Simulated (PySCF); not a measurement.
# Solver options tried on NCa3 (quartet)

Aim: find out which solver settings change the answer for NCa3 (quartet).

Computed with PySCF 2.14.0. Level: each script names its method and basis.

5 further runs of the same task are left out: 5 that didn't finish.

### Step 1. The system as given

NCa3 (quartet): 4 atoms, charge 0, spin multiplicity 4.

Bond lengths: N1–Ca2 2.109 Å, N1–Ca3 2.109 Å, N1–Ca4 2.109 Å. Angles: Ca2–N1–Ca3 120.0°, Ca2–N1–Ca4 120.0°, Ca3–N1–Ca4 120.0°.

Geometry (Å):

```xyz
4
charge 0, multiplicity 4
N     0.00000    0.00000    0.00000
Ca    2.10940    0.00000    0.00000
Ca   -1.05470    1.82680    0.00000
Ca   -1.05470   -1.82680    0.00000
```

### Step 2. The base run

File input.py:

```python
from pyscf import gto, dft, tdscf

mol = gto.M(
    atom='N 0 0 0; Ca 2.1094 0 0; Ca -1.0547 1.8268 0; Ca -1.0547 -1.8268 0',
    basis='sbkjc',
    ecp={'N': 'sbkjc', 'Ca': 'sbkjc'},
    charge=0,
    spin=3,
    symmetry=True,
    verbose=4,
)
mf = dft.UKS(mol, xc='pw91')
mf.kernel()
td = tdscf.TDDFT(mf)
td.nstates = 5
td.kernel()
td.analyze(verbose=3)
mf.dip_moment()
print('orbital energies (hartree):', [e[max(0, n-3):n+3].round(4) for e, n in zip(mf.mo_energy, mol.nelec)])
```

The run is started by

```console
OMP_NUM_THREADS=1 python input.py
```

Its log is not repeated here.

Base result: E(SCF) = -11.812824 Eh, ⟨S²⟩ = 3.758, μ = 0.00 D, excitations 0.87, 1.07, 1.07, 1.15, 1.16 eV.

The quartet is typed in the script; nothing here shows that it is the ground state.

### Step 3. DIIS space 4

Variant 1 changes DIIS space: default → 4.

Changes to input.py since step 2:

```diff
@@ -12,2 +12,3 @@
 mf = dft.UKS(mol, xc='pw91')
+mf.diis_space = 4
 mf.kernel()
```

The run is started by

```console
OMP_NUM_THREADS=1 python input.py
```

Log:

```text
[lines on the frontier levels of each cycle are left out]
PySCF version 2.14.0

[INPUT] verbose = 4
[INPUT] num. atoms = 4
[INPUT] num. electrons = 11
[INPUT] charge = 0
[INPUT] spin (= nelec alpha-beta = 2S) = 3
[INPUT] symmetry True subgroup None
[INPUT] Mole.unit = angstrom
[INPUT] Symbol           X                Y                Z      unit          X                Y                Z       unit  Magmom
[INPUT]  1 N      0.000000000000   0.000000000000   0.000000000000 AA    0.000000000000   0.000000000000   0.000000000000 Bohr   0.0
[INPUT]  2 Ca     2.109400000000   0.000000000000   0.000000000000 AA    3.986188287158   0.000000000000   0.000000000000 Bohr   0.0
[INPUT]  3 Ca    -1.054700000000   1.826800000000   0.000000000000 AA   -1.993094143579   3.452151684355   0.000000000000 Bohr   0.0
[INPUT]  4 Ca    -1.054700000000  -1.826800000000   0.000000000000 AA   -1.993094143579  -3.452151684355   0.000000000000 Bohr   0.0

nuclear repulsion = 9.26402362153759
point group symmetry = C2v
symmetry origin: [-1.32563943e-17  1.06051155e-16  0.00000000e+00]
symmetry axis x: [-0. -0. -1.]
symmetry axis y: [0. 1. 0.]
symmetry axis z: [1. 0. 0.]
num. orbitals of irrep A1 = 14
num. orbitals of irrep A2 = 2
num. orbitals of irrep B1 = 6
num. orbitals of irrep B2 = 10
number of shells = 16
number of NR pGTOs = 64
number of NR cGTOs = 32
basis = sbkjc
ecp = {'N': 'sbkjc', 'Ca': 'sbkjc'}

******** <class 'pyscf.dft.uks_symm.SymAdaptedUKS'> ********
method = SymAdaptedUKS
initial guess = minao
damping factor = 0
level_shift factor = 0
DIIS = <class 'pyscf.scf.diis.CDIIS'>
diis_start_cycle = 1
diis_space = 4
diis_damp = 0
SCF conv_tol = 1e-09
SCF conv_tol_grad = None
SCF max_cycles = 50
direct_scf = True
direct_scf_tol = 1e-13
number electrons alpha = 7  beta = 4
XC library pyscf.dft.libxc version 7.0.0
    S. Lehtola, C. Steigemann, M. J.T. Oliveira, and M. A.L. Marques.,  SoftwareX 7, 1–5 (2018)
XC functionals = pw91
    J. P. Perdew. In P. Ziesche and H. Eschrig, editors, Proceedings of the 75. WE-Heraeus-Seminar and 21st Annual International Symposium on Electronic Structure of Solids, 11. Berlin, 1991. Akademie Verlag.
    J. P. Perdew, J. A. Chevary, S. H. Vosko, K. A. Jackson, M. R. Pederson, D. J. Singh, and C. Fiolhais.,  Phys. Rev. B 46, 6671 (1992)
    J. P. Perdew, J. A. Chevary, S. H. Vosko, K. A. Jackson, M. R. Pederson, D. J. Singh, and C. Fiolhais.,  Phys. Rev. B 48, 4978 (1993)
    J. P. Perdew. In P. Ziesche and H. Eschrig, editors, Proceedings of the 75. WE-Heraeus-Seminar and 21st Annual International Symposium on Electronic Structure of Solids, 11. Berlin, 1991. Akademie Verlag.
    J. P. Perdew, J. A. Chevary, S. H. Vosko, K. A. Jackson, M. R. Pederson, D. J. Singh, and C. Fiolhais.,  Phys. Rev. B 46, 6671 (1992)
    J. P. Perdew, J. A. Chevary, S. H. Vosko, K. A. Jackson, M. R. Pederson, D. J. Singh, and C. Fiolhais.,  Phys. Rev. B 48, 4978 (1993)
radial grids:
    Treutler-Ahlrichs [JCP 102, 346 (1995); DOI:10.1063/1.469408] (M4) radial grids

becke partition: Becke, JCP 88, 2547 (1988); DOI:10.1063/1.454033
pruning grids: <function nwchem_prune>
grids dens level: 3
symmetrized grids: True
atomic radii adjust function: <function treutler_atomic_radii_adjust>
small_rho_cutoff = 0
Freeze 0 electrons in irreps []
    11 free electrons in irreps A1 A2 B1 B2
Set gradient conv threshold to 3.16228e-05
tot grids = 75176
init E= -11.179559856171

cycle= 1 E= -11.7465679805199  delta_E= -0.567  |g|= 0.345  |ddm|=  3.2
cycle= 2 E= -11.2632869534135  delta_E= 0.483  |g|= 0.929  |ddm|= 1.56

cycle= 3 E= -11.5715214104481  delta_E= -0.308  |g|= 0.593  |ddm|= 1.95

cycle= 4 E= -11.0770102587245  delta_E= 0.495  |g|= 0.944  |ddm|= 0.827

cycle= 5 E= -11.0288639028254  delta_E= 0.0481  |g|= 0.975  |ddm|= 0.0375

cycle= 6 E= -11.7778585744744  delta_E= -0.749  |g|= 0.247  |ddm|= 1.34
cycle= 7 E= -11.8062345168835  delta_E= -0.0284  |g|= 0.0907  |ddm|= 0.691

cycle= 8 E= -11.8069652529144  delta_E= -0.000731  |g|= 0.0851  |ddm|= 0.643

cycle= 9 E= -11.8126065168335  delta_E= -0.00564  |g|= 0.0159  |ddm|= 0.298

cycle= 10 E= -11.8128143059903  delta_E= -0.000208  |g|= 0.00152  |ddm|= 0.0387

cycle= 11 E= -11.8128225967822  delta_E= -8.29e-06  |g|= 0.00157  |ddm|= 0.0212

cycle= 12 E= -11.8128242211012  delta_E= -1.62e-06  |g|= 0.000437  |ddm|= 0.00418

cycle= 13 E= -11.812824434873  delta_E= -2.14e-07  |g|= 0.000109  |ddm|= 0.00162

cycle= 14 E= -11.812824443461  delta_E= -8.59e-09  |g|= 7.4e-05  |ddm|= 0.000681

cycle= 15 E= -11.8128244478817  delta_E= -4.42e-09  |g|= 4.57e-06  |ddm|= 0.000192

cycle= 16 E= -11.8128244479239  delta_E= -4.22e-11  |g|= 6.89e-06  |ddm|= 4.92e-05

Extra cycle  E= -11.812824446516  delta_E= 1.41e-09  |g|= 4.7e-05  |ddm|= 0.000106
converged SCF energy = -11.812824446516  <S^2> = 3.7575221  2S+1 = 4.0037593

******** <class 'pyscf.tdscf.uks.CasidaTDDFT'> for <class 'pyscf.dft.uks_symm.SymAdaptedUKS'> ********
nstates = 5
deg_eia_thresh = 1.000e-03
wfnsym = None
conv_tol = 1e-05
eigh lindep = 1e-12
eigh level_shift = 0
eigh max_cycle = 100

Excitation energies (eV)
[0.87455075 1.06956241 1.06962971 1.15104743 1.15739831]

** Excitation energies and oscillator strengths **
Excited State   1:   B1      0.87455 eV   1417.69 nm  f=0.0011
Excited State   2:   A1      1.06956 eV   1159.20 nm  f=0.0004
Excited State   3:   B2      1.06963 eV   1159.13 nm  f=0.0004
Excited State   4:   A1      1.15105 eV   1077.14 nm  f=0.0000
Excited State   5:   B2      1.15740 eV   1071.23 nm  f=0.0000
Dipole moment(X, Y, Z, Debye): -0.00002, -0.00000, -0.00000
orbital energies (hartree): [array([-0.1443, -0.1068, -0.1068, -0.0622, -0.0622, -0.0471]), array([-0.1541, -0.1541, -0.1444, -0.1099, -0.0632, -0.0632])]
```

It took 22 s on 1 thread of Arm Neoverse N1, shared host.

Result: E(SCF) = -11.812824 Eh (no change), 16 cycles, ⟨S²⟩ = 3.758, μ = 0.00 D, excitations 0.87, 1.07, 1.07, 1.15, 1.16 eV.

### Step 4. Second-order solver on

Variant 2 changes second-order solver: off → on.

Changes to input.py since step 2:

```diff
@@ -12,2 +12,3 @@
 mf = dft.UKS(mol, xc='pw91')
+mf = mf.newton()
 mf.kernel()
```

The run is started by

```console
OMP_NUM_THREADS=1 python input.py
```

Log:

```text
[lines on the frontier levels of each cycle are left out]
[... 33 set-up lines left out, the same as in an earlier log ...]
******** <class 'pyscf.soscf.newton_ah.SecondOrderSymAdaptedUKS'> ********
method = SecondOrderSymAdaptedUKS
[... 5 set-up lines left out, the same as in an earlier log ...]
diis_space = 8
[... 25 set-up lines left out, the same as in an earlier log ...]
******** <class 'pyscf.dft.uks_symm.SymAdaptedUKS'> Newton solver flags ********
SCF tol = 1e-09
conv_tol_grad = None
max. SCF cycles = 50
[... 2 set-up lines left out, the same as in an earlier log ...]
max_cycle_inner = 12
max_stepsize = 0.05
ah_start_tol = 1e+09
ah_level_shift = 0
ah_conv_tol = 1e-12
ah_lindep = 1e-14
ah_start_cycle = 1
ah_max_cycle = 40
ah_grad_trust_region = 2.5
kf_interval = 4
kf_trust_region = 5
canonicalization = True
Set conv_tol_grad to 3.16228e-05
[... 1 set-up line left out, the same as in an earlier log ...]
[... 1 set-up line left out, the same as in an earlier log ...]
[... 1 set-up line left out, the same as in an earlier log ...]
[... 1 set-up line left out, the same as in an earlier log ...]
[... 1 set-up line left out, the same as in an earlier log ...]
[... 1 set-up line left out, the same as in an earlier log ...]
[... 1 set-up line left out, the same as in an earlier log ...]
Initial guess E= -11.7465679805199  |g|= 0.344754
macro= 0  E= -11.8127696118664  delta_E= -0.0662016  |g|= 0.0344619  3 KF 9 JK
macro= 1  E= -11.8128244473491  delta_E= -5.48355e-05  |g|= 0.000751267  2 KF 8 JK
macro= 2  E= -11.8128244479062  delta_E= -5.57087e-10  |g|= 1.60433e-05  1 KF 4 JK
Canonicalize SCF orbitals
macro X = 3  E=-11.8128244479062  |g|= 1.60433e-05  total 7 KF 25 JK

converged SCF energy = -11.8128244479062  <S^2> = 3.7575229  2S+1 = 4.0037597

******** <class 'pyscf.tdscf.uks.CasidaTDDFT'> for <class 'pyscf.dft.uks_symm.SymAdaptedUKS'> ********
nstates = 5
deg_eia_thresh = 1.000e-03
wfnsym = None
conv_tol = 1e-05
eigh lindep = 1e-12
eigh level_shift = 0
eigh max_cycle = 100

Excitation energies (eV)
[0.87464496 1.06961778 1.06968714 1.15108397 1.15742097]

** Excitation energies and oscillator strengths **
Excited State   1:   B1      0.87464 eV   1417.54 nm  f=0.0011
Excited State   2:   A1      1.06962 eV   1159.14 nm  f=0.0004
Excited State   3:   B2      1.06969 eV   1159.07 nm  f=0.0004
Excited State   4:   A1      1.15108 eV   1077.11 nm  f=0.0000
Excited State   5:   B2      1.15742 eV   1071.21 nm  f=0.0000
Dipole moment(X, Y, Z, Debye):  0.00032, -0.00000,  0.00000
orbital energies (hartree): [array([-0.1443, -0.1068, -0.1068, -0.0622, -0.0622, -0.0471]), array([-0.1541, -0.1541, -0.1444, -0.1099, -0.0632, -0.0632])]
```

It took 25 s on 1 thread of Arm Neoverse N1, shared host.

Result: E(SCF) = -11.812824 Eh (no change), 3 macro-iterations, ⟨S²⟩ = 3.758, μ = 0.00 D, excitations 0.87, 1.07, 1.07, 1.15, 1.16 eV.

### Step 5. Cycle limit 200

Variant 3 changes cycle limit: 50 → 200.

Changes to input.py since step 2:

```diff
@@ -12,2 +12,3 @@
 mf = dft.UKS(mol, xc='pw91')
+mf.max_cycle = 200
 mf.kernel()
```

The run is started by

```console
OMP_NUM_THREADS=1 python input.py
```

Log:

```text
[lines on the frontier levels of each cycle are left out]
[... 42 set-up lines left out, the same as in an earlier log ...]
SCF max_cycles = 200
[... 25 set-up lines left out, the same as in an earlier log ...]
init E= -11.179559856171

cycle= 1 E= -11.7465679805199  delta_E= -0.567  |g|= 0.345  |ddm|=  3.2
cycle= 2 E= -11.2632869534135  delta_E= 0.483  |g|= 0.929  |ddm|= 1.56

cycle= 3 E= -11.5715214104481  delta_E= -0.308  |g|= 0.593  |ddm|= 1.95

cycle= 4 E= -11.0770102587245  delta_E= 0.495  |g|= 0.944  |ddm|= 0.827

cycle= 5 E= -11.0288639028254  delta_E= 0.0481  |g|= 0.975  |ddm|= 0.0375

cycle= 6 E= -11.1647428130253  delta_E= -0.136  |g|= 0.887  |ddm|= 0.142

cycle= 7 E= -11.1303985105457  delta_E= 0.0343  |g|= 0.915  |ddm|= 0.0895

cycle= 8 E= -11.0679821157211  delta_E= 0.0624  |g|= 0.958  |ddm|= 0.0674

cycle= 9 E= -11.1206103103813  delta_E= -0.0526  |g|= 0.924  |ddm|= 0.0544

cycle= 10 E= -11.751019795765  delta_E= -0.63  |g|= 0.323  |ddm|= 1.13

cycle= 11 E= -11.8079367537086  delta_E= -0.0569  |g|= 0.0501  |ddm|= 0.563

cycle= 12 E= -11.8079353135086  delta_E= 1.44e-06  |g|= 0.0361  |ddm|= 0.488

cycle= 13 E= -11.8126385870525  delta_E= -0.0047  |g|= 0.0135  |ddm|= 0.254

cycle= 14 E= -11.8128042429827  delta_E= -0.000166  |g|= 0.00312  |ddm|= 0.0394

cycle= 15 E= -11.8128149160286  delta_E= -1.07e-05  |g|= 0.003  |ddm|= 0.0184

cycle= 16 E= -11.8128241222106  delta_E= -9.21e-06  |g|= 0.000215  |ddm|= 0.0123

cycle= 17 E= -11.8128244342299  delta_E= -3.12e-07  |g|= 9.9e-05  |ddm|= 0.00374

cycle= 18 E= -11.812824447222  delta_E= -1.3e-08  |g|= 2.94e-05  |ddm|= 0.00071

cycle= 19 E= -11.8128244479414  delta_E= -7.19e-10  |g|= 4.9e-06  |ddm|= 9.8e-05

Extra cycle  E= -11.8128244471697  delta_E= 7.72e-10  |g|= 3.48e-05  |ddm|= 7.66e-05
converged SCF energy = -11.8128244471697  <S^2> = 3.7575213  2S+1 = 4.0037589

******** <class 'pyscf.tdscf.uks.CasidaTDDFT'> for <class 'pyscf.dft.uks_symm.SymAdaptedUKS'> ********
nstates = 5
deg_eia_thresh = 1.000e-03
wfnsym = None
conv_tol = 1e-05
eigh lindep = 1e-12
eigh level_shift = 0
eigh max_cycle = 100

Excitation energies (eV)
[0.87471366 1.0696672  1.06973261 1.1511004  1.15743   ]

** Excitation energies and oscillator strengths **
Excited State   1:   B1      0.87471 eV   1417.43 nm  f=0.0011
Excited State   2:   A1      1.06967 eV   1159.09 nm  f=0.0004
Excited State   3:   B2      1.06973 eV   1159.02 nm  f=0.0004
Excited State   4:   A1      1.15110 eV   1077.09 nm  f=0.0000
Excited State   5:   B2      1.15743 eV   1071.20 nm  f=0.0000
Dipole moment(X, Y, Z, Debye):  0.00002,  0.00000, -0.00000
orbital energies (hartree): [array([-0.1443, -0.1068, -0.1068, -0.0622, -0.0622, -0.0471]), array([-0.1541, -0.1541, -0.1444, -0.1099, -0.0632, -0.0632])]
```

It took 25 s on 1 thread of Arm Neoverse N1, shared host.

Outcome: E(SCF) = -11.812824 Eh (no change), ⟨S²⟩ = 3.758, μ = 0.00 D, excitations 0.87, 1.07, 1.07, 1.15, 1.16 eV.

### Step 6. Side by side

| run | E(SCF) (hartree) | from base (eV) | cycles | gap, α spin (eV) | SCF dipole (D) | after the SCF |
| --- | --- | --- | --- | --- | --- | --- |
| base | -11.812824 | 0 | 19 | 1.21 | 0.00 | lowest root found 0.87 eV |
| DIIS space 4 | -11.812824 | 0.0000 | 16 | 1.21 | 0.00 | lowest root found 0.87 eV |
| second-order solver on | -11.812824 | 0.0000 | 3 macro | 1.21 | 0.00 | lowest root found 0.87 eV |
| cycle limit 200 | -11.812824 | 0.0000 | 19 | 1.21 | 0.00 | lowest root found 0.87 eV |

Wall time on 1 thread of Arm Neoverse N1, shared host, start-up included: base 22 s; DIIS space 4 22 s; second-order solver on 25 s; cycle limit 200 25 s.

Distance from each run's final energy (log10 hartree) by cycle:

| run | cycle 1 | cycle 2 | cycle 3 | cycle 5 | cycle 8 | cycle 12 |
| --- | --- | --- | --- | --- | --- | --- |
| base | -1.2 | -0.3 | -0.6 | -0.1 | -0.1 | -2.3 |
| DIIS space 4 | -1.2 | -0.3 | -0.6 | -0.1 | -2.2 | -6.6 |
| second-order solver on | -4.3 | -9.3 | < -11 | done | done | done |
| cycle limit 200 | -1.2 | -0.3 | -0.6 | -0.1 | -0.1 | -2.3 |

In words: With DIIS space 4 or second-order solver on or cycle limit 200 the SCF ends at the base energy. The base needs 19 cycles and the run with DIIS space 4 needs 16.
